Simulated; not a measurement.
# CsGeCl3: a relaxation, part 2 of 3

The task: find the equilibrium cell of CsGeCl3.

DFT PBE, scalar-relativistic, plane waves, PAW.

## Step 3: Relaxing cell and atoms

Input file input.yaml:

```yaml
crystal:
  lattice:
    - [3.8468163907, 2.2209604787, 3.1783005336]
    - [-3.8468163907, 2.2209604787, 3.1783005336]
    - [0.0, -4.4419209574, 3.1783005336]
  atoms:
    - { symbol: Cs, position: [0.99840335, 0.99840335, 0.99840335] }
    - { symbol: Ge, position: [0.51553315, 0.51553315, 0.51553315] }
    - { symbol: Cl, position: [0.49671267, 0.49671267, 0.94863817] }
    - { symbol: Cl, position: [0.49671267, 0.94863817, 0.49671267] }
    - { symbol: Cl, position: [0.94863817, 0.49671267, 0.49671267] }
basis:
  ecutwfc: 420
kpoints:
  mp_grid: { grid: [6, 6, 6] }
hamiltonian:
  xc: pbe
scf:
  occupations: { method: gaussian, width: 0.02 }
output:
  forces: true
  stress: true
  eigenvalues: true
  write_density: true
  write_potential: true
  elf: true
  volumetric_format: npy
relax:
  adjacent_minimum: "off"
  f_tol: 0.005
  max_steps: 80
  cell: { stress_tol: 0.05 }
```

Started as:

```
$ dft run input.yaml --threads 4 --pin off --max-ram 9216MiB --backend cpu --events-out ev --progress --plain --runs-dir out
```

Log:

```text
Warning: RAYON_NUM_THREADS=4 ignored (pool sized by the plan → 4); use --threads N
Engine: dft, aarch64-unknown-linux-gnu
Pseudopotentials: kind: paw
Pseudopotential: Cs, paw, valence charge 9, recommended cutoff 420 eV (normal), Cs.paw
Pseudopotential: Ge, paw, valence charge 14, recommended cutoff 420 eV (normal), Ge.paw
Pseudopotential: Cl, paw, valence charge 7, recommended cutoff 420 eV (normal), Cl.paw
Functional definition: PBE
  parameter kappa = 0.804
  parameter beta = 0.06672455060314922
  exchange = pbe_x(kappa = kappa, mu = beta*pi^2/3)
  correlation = pbe_c(beta = beta)
Crystal: 5 atoms, lattice volume = 162.925 Å³
Basis set: ecut = 420 eV, 3179 PW (Γ), exchange–correlation on 80×80×80 points (8 copies of the dense FFT grid, shifted against one another)
Bands: 27, of which v1, the nominal top of the filled ones, is band 22 counted from 1 (21 counted from 0)
Symmetry: 6 space group operations
Space group: R3m (ITA 160), of the structure as read, at distance tolerance 5.5e-5 Å
k-points: 32 of 216 (time reversal used)
Non-local potential: Cs, projectors of the file, l = 0: 3, l = 1: 2, l = 2: 2, l = 3: 2
Non-local potential: Ge, projectors of the file, l = 0: 2, l = 1: 2, l = 2: 3, l = 3: 1
Non-local potential: Cl, projectors of the file, l = 0: 2, l = 1: 2, l = 2: 2
PAW form: soft (Blöchl's): semilocal exchange-correlation on the pseudo side does not see the compensation charge
PAW one-centre angular grid: Cs, 194 points (default); XC on 64 Gauss nodes
PAW one-centre angular grid: Ge, 590 points (default); XC on 64 Gauss nodes
PAW one-centre angular grid: Cl, 110 points (default); XC on 64 Gauss nodes
Initial density: superposition of atomic densities (neutral atoms: chi_scale 0, normalization atom), corrected by the library's trained network
Initial wavefunctions: pseudopotential atomic-orbital guess
Functional: x = pbe(κ = 0.804, μ = 0.2195149727645171), c = pbe(β = 0.06672455060314922)
SCF iter   1: F=—  HF=-13211.056983 eV  |F-HF|=—  |Δ(HF+E_count)|=         —  Δρ=8.88e-4  dr2=1.95e-3  ethr=1.77e-3  ⟨swp⟩=7.9  Hψ=4133  notcnv=0
preconditioner: auto → Resta (q_TF=auto, 2.193 Å⁻¹)  ε∞=3.2  [insulator: Δε(μ)=2.110 eV  Ē_g=10.991 eV  σ=0.020 eV  W_gap=1.00  n_scr=26 (ndim 8)  ℏωp=16.5 eV  f_vac=0.066  D(μ)=0.00/eV (n_scr^D=0)  ε∞_Penn≈3.2]
SCF iter   2: F=—  HF=-13211.055316 eV  |F-HF|=—  |Δ(HF+E_count)|=   1.67e-3  Δρ=3.82e-4  dr2=1.84e-4  ethr=4.44e-6  ⟨swp⟩=3.2  Hψ=2120  notcnv=0  defer=25
SCF iter   3: F=—  HF=-13211.055438 eV  |F-HF|=—  |Δ(HF+E_count)|=   1.22e-4  Δρ=1.94e-4  dr2=4.72e-5  ethr=4.18e-7  ⟨swp⟩=2.2  Hψ=1280  notcnv=0  defer=25
SCF iter   4: F=—  HF=-13211.055508 eV  |F-HF|=—  |Δ(HF+E_count)|=   6.99e-5  Δρ=3.59e-5  dr2=2.01e-6  ethr=1.07e-7  ⟨swp⟩=2.5  Hψ=1482  notcnv=0  defer=25
SCF iter   5: F=—  HF=-13211.055510 eV  |F-HF|=—  |Δ(HF+E_count)|=   2.07e-6  Δρ=1.48e-5  dr2=4.09e-7  ethr=4.58e-9  ⟨swp⟩=2.0  Hψ=1536  notcnv=0  defer=25
SCF iter   6: F=-13211.055511 eV  HF=-13211.055511 eV  |F-HF|=7.05e-8  |Δ(HF+E_count)|=   6.33e-7  Δρ=4.29e-6  dr2=4.33e-8  ethr=2.27e-10  ⟨swp⟩=12.5  Hψ=6594  notcnv=0
SCF 1 converged in 6 iterations: F = -13211.055511 eV  dr2 = 4.33e-8
relax step   1: F+E_penalty+E_count = -13211.05551100 eV  Δ(F+E_penalty+E_count) = +0.000e0 eV  max|allowed force component| = 3.310e-1 eV/Å  Δτ_max = 0.0000 Å  P = +1.041 GPa  Ω = 162.925 Å³  (6 SCF iters, dr2 threshold 1.00e-7 eV, accepted)
Crystal: 5 atoms, lattice volume = 166.427 Å³
Basis set: ecut = 420 eV, 3239 PW (Γ), exchange–correlation on 80×80×80 points (8 copies of the dense FFT grid, shifted against one another)
Initial density: handed on by an earlier stage of this run
Initial wavefunctions: those handed on with the density
iter 1 solved again at ethr=1.18e-5 eV; its pass at ethr=3.10e-3 eV (dr2=5.20e-3 eV) is discarded
SCF iter   1: F=—  HF=-13211.076343 eV  |F-HF|=—  |Δ(HF+E_count)|=         —  Δρ=1.38e-3  dr2=5.31e-3  ethr=1.18e-5  ⟨swp⟩=1.7  Hψ=4679  notcnv=0
preconditioner: auto → Resta (q_TF=auto, 2.186 Å⁻¹)  ε∞=3.2  [insulator: Δε(μ)=2.085 eV  Ē_g=10.894 eV  σ=0.020 eV  W_gap=1.00  n_scr=26 (ndim 8)  ℏωp=16.3 eV  f_vac=0.070  D(μ)=0.00/eV (n_scr^D=0)  ε∞_Penn≈3.2]
SCF iter   2: F=—  HF=-13211.074918 eV  |F-HF|=—  |Δ(HF+E_count)|=   1.43e-3  Δρ=5.77e-4  dr2=8.59e-4  ethr=1.18e-5  ⟨swp⟩=2.8  Hψ=1540  notcnv=0
SCF iter   3: F=—  HF=-13211.074697 eV  |F-HF|=—  |Δ(HF+E_count)|=   2.20e-4  Δρ=1.61e-4  dr2=6.49e-5  ethr=1.95e-6  ⟨swp⟩=2.0  Hψ=1536  notcnv=0
SCF iter   4: F=—  HF=-13211.074701 eV  |F-HF|=—  |Δ(HF+E_count)|=   3.74e-6  Δρ=5.88e-5  dr2=6.62e-6  ethr=1.47e-7  ⟨swp⟩=2.0  Hψ=1568  notcnv=0
SCF iter   5: F=—  HF=-13211.074700 eV  |F-HF|=—  |Δ(HF+E_count)|=   7.54e-7  Δρ=1.96e-5  dr2=7.24e-7  ethr=1.50e-8  ⟨swp⟩=2.0  Hψ=1544  notcnv=0
SCF iter   6: F=-13211.074701 eV  HF=-13211.074701 eV  |F-HF|=7.95e-8  |Δ(HF+E_count)|=   7.34e-7  Δρ=5.60e-6  dr2=4.61e-8  ethr=1.14e-9  ⟨swp⟩=10.1  Hψ=6566  notcnv=0
SCF 2 converged in 6 iterations: F = -13211.074701 eV  dr2 = 4.61e-8
relax step   2: F+E_penalty+E_count = -13211.07470100 eV  Δ(F+E_penalty+E_count) = -1.919e-2 eV  max|allowed force component| = 1.543e-1 eV/Å  Δτ_max = 0.0155 Å  P = +0.417 GPa  Ω = 166.427 Å³  energy of the carried Pulay correction = -1.186e-4 eV  (6 SCF iters, dr2 threshold 5.00e-7 eV, accepted)
Crystal: 5 atoms, lattice volume = 169.141 Å³
Basis set: ecut = 420 eV, 3317 PW (Γ), exchange–correlation on 80×80×80 points (8 copies of the dense FFT grid, shifted against one another)
iter 1 solved again at ethr=4.01e-6 eV; its pass at ethr=3.10e-3 eV (dr2=1.76e-3 eV) is discarded
SCF iter   1: F=—  HF=-13211.079324 eV  |F-HF|=—  |Δ(HF+E_count)|=         —  Δρ=6.94e-4  dr2=1.81e-3  ethr=4.01e-6  ⟨swp⟩=2.0  Hψ=4643  notcnv=0
preconditioner: auto → Resta (q_TF=auto, 2.180 Å⁻¹)  ε∞=3.2  [insulator: Δε(μ)=2.150 eV  Ē_g=10.817 eV  σ=0.020 eV  W_gap=1.00  n_scr=26 (ndim 8)  ℏωp=16.2 eV  f_vac=0.074  D(μ)=0.00/eV (n_scr^D=0)  ε∞_Penn≈3.2]
SCF iter   2: F=—  HF=-13211.078799 eV  |F-HF|=—  |Δ(HF+E_count)|=   5.25e-4  Δρ=3.12e-4  dr2=3.06e-4  ethr=4.01e-6  ⟨swp⟩=2.3  Hψ=1290  notcnv=0
SCF iter   3: F=—  HF=-13211.078702 eV  |F-HF|=—  |Δ(HF+E_count)|=   9.68e-5  Δρ=1.18e-4  dr2=3.93e-5  ethr=6.94e-7  ⟨swp⟩=2.8  Hψ=1511  notcnv=0
SCF iter   4: F=—  HF=-13211.078698 eV  |F-HF|=—  |Δ(HF+E_count)|=   4.58e-6  Δρ=4.05e-5  dr2=3.49e-6  ethr=8.94e-8  ⟨swp⟩=2.0  Hψ=1568  notcnv=0
SCF iter   5: F=-13211.078698 eV  HF=-13211.078698 eV  |F-HF|=2.86e-7  |Δ(HF+E_count)|=   3.84e-7  Δρ=1.45e-5  dr2=4.64e-7  ethr=1.14e-9  ⟨swp⟩=11.0  Hψ=7584  notcnv=0
SCF 3 converged in 5 iterations: F = -13211.078698 eV  dr2 = 4.64e-7
  Residual-converged pass: ⟨swp⟩=1.0  Hψ=992  notcnv=0  max |occ|·‖R‖ = 7.0e-9 eV (tolerance 1.0e-8 eV)  dr2=4.64e-7  dr2_onsite=7.03e-8  max |Δocc| = 0.0e0
relax step   3: F+E_penalty+E_count = -13211.07869846 eV  Δ(F+E_penalty+E_count) = -3.997e-3 eV  max|allowed force component| = 6.992e-3 eV/Å  Δτ_max = 0.0036 Å  P = +0.020 GPa  Ω = 169.141 Å³  energy of the carried Pulay correction = -2.089e-4 eV  (5 SCF iters, dr2 threshold 5.00e-7 eV, accepted)
[... 10 lines left out ...]
relax step   4: F+E_penalty+E_count = -13211.07881353 eV  Δ(F+E_penalty+E_count) = -1.151e-4 eV  max|allowed force component| = 4.872e-3 eV/Å  Δτ_max = 0.0030 Å  P = -0.004 GPa  Ω = 169.435 Å³  energy of the carried Pulay correction = -2.185e-4 eV  (6 SCF iters, dr2 threshold 3.06e-9 eV, accepted)
[... 13 lines left out ...]
relax step   5: F+E_penalty+E_count = -13211.07895014 eV  Δ(F+E_penalty+E_count) = -1.366e-4 eV  max|allowed force component| = 4.172e-3 eV/Å  Δτ_max = 0.0078 Å  P = -0.020 GPa  Ω = 169.787 Å³  energy of the carried Pulay correction = -2.301e-4 eV  (8 SCF iters, accepted)
[... 12 lines left out ...]
relax step   6: F+E_penalty+E_count = -13211.07903160 eV  Δ(F+E_penalty+E_count) = -8.146e-5 eV  max|allowed force component| = 3.048e-3 eV/Å  Δτ_max = 0.0102 Å  P = -0.013 GPa  Ω = 169.871 Å³  energy of the carried Pulay correction = -2.329e-4 eV  (8 SCF iters, accepted)
[... 13 lines left out ...]
relax step   7: F+E_penalty+E_count = -13211.07905682 eV  Δ(F+E_penalty+E_count) = -2.522e-5 eV  max|allowed force component| = 2.156e-3 eV/Å  Δτ_max = 0.0065 Å  P = -0.003 GPa  Ω = 169.770 Å³  energy of the carried Pulay correction = -2.296e-4 eV  (8 SCF iters, accepted)
Initial wavefunctions: pseudopotential atomic-orbital guess (no wavefunctions were taken with the density)
iter 1 solved again at ethr=1.67e-6 eV; its pass at ethr=3.10e-3 eV (dr2=7.35e-4 eV) is discarded
SCF iter   1: F=—  HF=-13211.062373 eV  |F-HF|=—  |Δ(HF+E_count)|=         —  Δρ=4.69e-4  dr2=9.98e-6  ethr=1.67e-6  ⟨swp⟩=3.1  Hψ=6274  notcnv=0
SCF iter   2: F=—  HF=-13211.074474 eV  |F-HF|=—  |Δ(HF+E_count)|=   1.21e-2  Δρ=2.36e-4  dr2=2.28e-6  ethr=2.27e-8  ⟨swp⟩=2.1  Hψ=1570  notcnv=0
SCF iter   3: F=—  HF=-13211.079089 eV  |F-HF|=—  |Δ(HF+E_count)|=   4.62e-3  Δρ=4.89e-5  dr2=1.61e-7  ethr=5.17e-9  ⟨swp⟩=2.0  Hψ=1530  notcnv=0
SCF iter   4: F=—  HF=-13211.079304 eV  |F-HF|=—  |Δ(HF+E_count)|=   2.15e-4  Δρ=3.62e-6  dr2=1.08e-8  ethr=3.67e-10  ⟨swp⟩=2.0  Hψ=1408  notcnv=0
SCF iter   5: F=—  HF=-13211.079305 eV  |F-HF|=—  |Δ(HF+E_count)|=   7.84e-7  Δρ=1.09e-6  dr2=2.68e-9  ethr=2.45e-11  ⟨swp⟩=2.0  Hψ=1568  notcnv=0
SCF iter   6: F=—  HF=-13211.079305 eV  |F-HF|=—  |Δ(HF+E_count)|=   2.01e-8  Δρ=3.80e-7  dr2=5.96e-10  ethr=6.10e-12  ⟨swp⟩=2.0  Hψ=1562  notcnv=0
SCF iter   7: F=-13211.079305 eV  HF=-13211.079305 eV  |F-HF|=3.27e-11  |Δ(HF+E_count)|=  4.67e-10  Δρ=8.54e-8  dr2=1.44e-11  ethr=1.00e-12  ⟨swp⟩=4.9  Hψ=4562  notcnv=0
SCF 8 converged in 7 iterations: F = -13211.079305 eV  dr2 = 1.44e-11
relax step   8: F+E_penalty+E_count = -13211.07930524 eV  Δ(F+E_penalty+E_count) = -2.484e-4 eV  max|allowed force component| = 2.017e-3 eV/Å  Δτ_max = 0.0000 Å  P = -0.002 GPa  Ω = 169.770 Å³  stress off target by 2.40e-3 GPa  SCF on the basis re-selected at this cell (its energy is not comparable with the rows above)  (7 SCF iters)
basis re-selected at this cell: Δ(F+E_penalty+E_count) = -2.484e-4 eV, ΔP = +0.001 GPa vs the last step (what re-selecting the basis moved, of the pressure what is left beyond the Pulay correction that the steps carried, after the strain that the cell walked since its last selection, with what the two solves' SCF thresholds leave and, on support functions, any second-order correction that the steps lacked; it is no measure of the basis error at this ecutwfc). This SCF's stress stands 2.40e-3 GPa from its target on what of the cell is left free (relax.cell.stress_tol is 5.00e-2 GPa) and its largest allowed force component is 2.02e-3 eV/Å (relax.f_tol is 5.00e-3 eV/Å): within both
SCF converged after 7 iterations
Free energy (F): -13211.079305 eV
Harris-Foulkes:  -13211.079305 eV  (|F-HF|=3.27e-11)
Internal energy: -13211.079305 eV  (E = F + TS)
E sigma→0 (E₀):  -13211.079305 eV
Fermi energy:    4.339198 eV
--- Per-component energies (eV) ---
  E_band       = -347.017956
  E_kinetic    = 732.940784
  E_local      = -4246.381090  (includes V_loc(G=0)·N_el)
  E_nonlocal   = 528.651757
  E_hartree    = 1753.005100
  E_xc         = -570.683039
  E_vxc        = -555.847563  (∫ρ·V_xc dr)
  E_paw        = -9057.949432  (= ΣΔE_a)
  E_vpaw       = -312.392598  (= ΣTr[D̂ρ^β])
  E_aug_tail   = 0.000588  (compensation charges beyond the density's cutoff)
  E_ewald      = -2350.663972
  E_smearing   = -0.000000  (= −TS)
  E_closure    = -0.000000  (closes the sum)
  Σ components = -13211.079305   (vs F -13211.079305, Δ=0.00e0)
--- Forces (eV/Å), atoms counted from 1 ---
  atom   1  Cs    -0.00000000     0.00000000     0.00058624
  atom   2  Ge     0.00000000    -0.00000000    -0.00201721
  atom   3  Cl     0.00000000    -0.00044032     0.00047727
  atom   4  Cl    -0.00038133     0.00022016     0.00047727
  atom   5  Cl     0.00038133     0.00022016     0.00047727
  max |Σ_I F_I| component: 8.43e-7 eV/Å
--- Stress (GPa, compression-positive) ---
       -0.002401       0.000000       0.000000
        0.000000      -0.002401       0.000000
        0.000000       0.000000       0.000046
  P = ⅓ Tr σ = -0.0016 GPa (-0.016 kbar)
--- Band table (eV; the first three rows and the last of 32) ---
  k-point 0: bands = ["-21.2708", "-21.2708", "-21.2382", "-21.2382", "-21.2192", "-17.8237", "-12.0159", "-11.2968", "-11.2968", "-4.6353", "-4.6349", "-4.6349", "-3.7189", "-1.3680", "-1.3680", "-0.5587", "0.6616", "0.6616", "0.8445", "0.9196", "0.9196", "1.0594", "6.9558", "7.8134", "7.8134", "8.2499", "8.5325"]
  k-point 1: bands = ["-21.2708", "-21.2706", "-21.2382", "-21.2381", "-21.2192", "-17.8230", "-11.9925", "-11.3245", "-11.2962", "-4.6353", "-4.6292", "-4.6242", "-3.8733", "-1.3534", "-1.2944", "-0.3474", "0.5999", "0.6425", "0.8069", "0.8365", "0.9007", "1.1714", "7.2099", "7.9687", "7.9851", "8.0935", "8.4194"]
  k-point 2: bands = ["-21.2708", "-21.2703", "-21.2382", "-21.2380", "-21.2192", "-17.8217", "-11.9387", "-11.3869", "-11.2948", "-4.6280", "-4.6176", "-4.6117", "-4.1230", "-1.3230", "-1.1990", "-0.0591", "0.4937", "0.6343", "0.7117", "0.8133", "0.8543", "1.4679", "6.8416", "7.8554", "8.3630", "8.4100", "8.5797"]
  k-point 31: bands = ["-21.2698", "-21.2698", "-21.2378", "-21.2378", "-21.2193", "-17.8169", "-11.7205", "-11.4324", "-11.4324", "-5.2187", "-4.6988", "-4.6988", "-4.6979", "-0.1365", "-0.1365", "-0.1081", "0.1874", "0.1874", "1.1725", "1.1725", "1.2138", "3.2682", "5.4102", "5.4629", "5.4629", "8.7632", "8.9466"]
--- Relaxed structure (7 steps of the walk, 7 accepted, 1 SCFs on fresh bases) ---
  F+E_penalty+E_count = -13211.07930524 eV   max|allowed force component| = 2.017e-3 eV/Å   (the final SCF, on the basis selected at the relaxed cell)
  cell:  # Å, volume = 169.7703 Å³
    - [3.8793838039533326, 2.239763283502331, 3.256459127095504]
    - [-3.8793838039533326, 2.239763283502331, 3.256459127095504]
    - [2.496547254648031e-18, -4.479526567004662, 3.256459127095504]
  atoms:
    - { symbol: Cs, position: [1.0003116484595904, 1.0003116484595904, 1.0003116484595904] }
    - { symbol: Ge, position: [0.516908986492022, 0.516908986492022, 0.516908986492022] }
    - { symbol: Cl, position: [0.49394577229939196, 0.49394577229939196, 0.9508878304496027] }
    - { symbol: Cl, position: [0.49394577229939196, 0.9508878304496028, 0.49394577229939196] }
    - { symbol: Cl, position: [0.9508878304496028, 0.49394577229939196, 0.49394577229939196] }
```

It took 36 s on 4 threads of Arm Neoverse V1, shared host; peak memory 0.51 GiB.

Step by step:

```
step  energy from step 1 (eV/cell)  largest force component (eV/Å)  pressure (GPa)  volume (Å³)
   1                        0.0000                          0.3310            1.04       162.93
   2                       -0.0192                          0.1543            0.42       166.43
   3                       -0.0232                          0.0070            0.02       169.14
   4                       -0.0233                          0.0049            0.00       169.43
   5                       -0.0234                          0.0042           -0.02       169.79
   6                       -0.0235                          0.0030           -0.01       169.87
   7                       -0.0235                          0.0022            0.00       169.77
   8                       -0.0238                          0.0020            0.00       169.77
```

Step 1 is the start. Step 8 repeats the geometry before it on a plane-wave basis chosen anew for that cell, so its energy need not be comparable with the rows above.

Lengths and angles in the start's conventional setting:

|  | before | after | change |
| --- | --- | --- | --- |
| a (Å) | 7.694 | 7.759 | +0.8 % |
| b (Å) | 7.694 | 7.759 | +0.8 % |
| c (Å) | 9.535 | 9.769 | +2.5 % |
| volume (Å³/atom) | 32.59 | 33.95 | +4.2 % |
| shortest distance (Å) | 2.368 | 2.406 | +1.6 % |
| space group (0.01 Å) | R3m | R3m | same |

Forces and stress were held to the start's 6 operations: a distortion of lower symmetry was not tested.

Axes a, b and c in the maps are those of this run's conventional cell (a, b, c = 7.759, 7.759, 9.769 Å).

Density in a lattice plane of the grid's cell (edges 7.76 and 9.77 Å, at 0.000 of the third edge), which holds Cs and Ge.

Ten even steps from ' ' (-0.07 e/Å³) to '@' (40.91 e/Å³):
```
                                        
                                        
                                        
                                        
                                        
                                        
                                        
                                        
==..                                  ..
@@::                                  ::
                                        
                                        
                                        
                                        
                                        
                                        
                                        
                                        
                                        
                                        
```
Columns run along the first of these edges and rows up along the second, over one cell in 20 and 20 even steps from the bottom left corner. Atoms in the plane (fractional): Cs at (0.00, 0.00), Ge at (0.00, 0.52).

ELF in the same plane.

Values, 12 rows by 10 columns:
```
0.87 0.88 0.12 0.24 0.86 0.86 0.86 0.24 0.12 0.88
0.34 0.08 0.01 0.01 0.24 0.50 0.24 0.01 0.01 0.08
0.01 0.10 0.58 0.46 0.02 0.01 0.02 0.46 0.58 0.10
0.09 0.29 0.79 0.80 0.17 0.01 0.17 0.80 0.79 0.29
0.22 0.29 0.59 0.70 0.16 0.00 0.16 0.70 0.59 0.29
0.03 0.44 0.11 0.04 0.01 0.00 0.01 0.04 0.11 0.44
0.67 0.58 0.07 0.27 0.07 0.01 0.07 0.27 0.07 0.58
0.16 0.05 0.55 0.77 0.29 0.01 0.29 0.77 0.55 0.05
0.00 0.04 0.59 0.69 0.19 0.01 0.19 0.69 0.59 0.04
0.39 0.09 0.03 0.06 0.02 0.06 0.02 0.06 0.03 0.09
0.87 0.88 0.14 0.05 0.69 0.83 0.69 0.05 0.14 0.88
0.04 0.87 0.37 0.29 0.89 0.51 0.89 0.29 0.37 0.87
```
Columns run along the first of these edges and rows up along the second, over one cell in 10 and 12 even steps from the bottom left corner. Atoms in the plane (fractional): Cs at (0.00, 0.00), Ge at (0.00, 0.52).

Both are smooth fields of the valence electrons: close to the nuclei they are not physical.

Outside the cores ELF peaks at 0.89 in the shell around Cl, 0.8 Å from Cl; 0.89 beside Cl, off the lines to its neighbours, 0.8 Å from Cl; 0.78 beside Ge, off the lines to its neighbours, 1.3 Å from Ge.

(Part 2 of 3 ends here.)
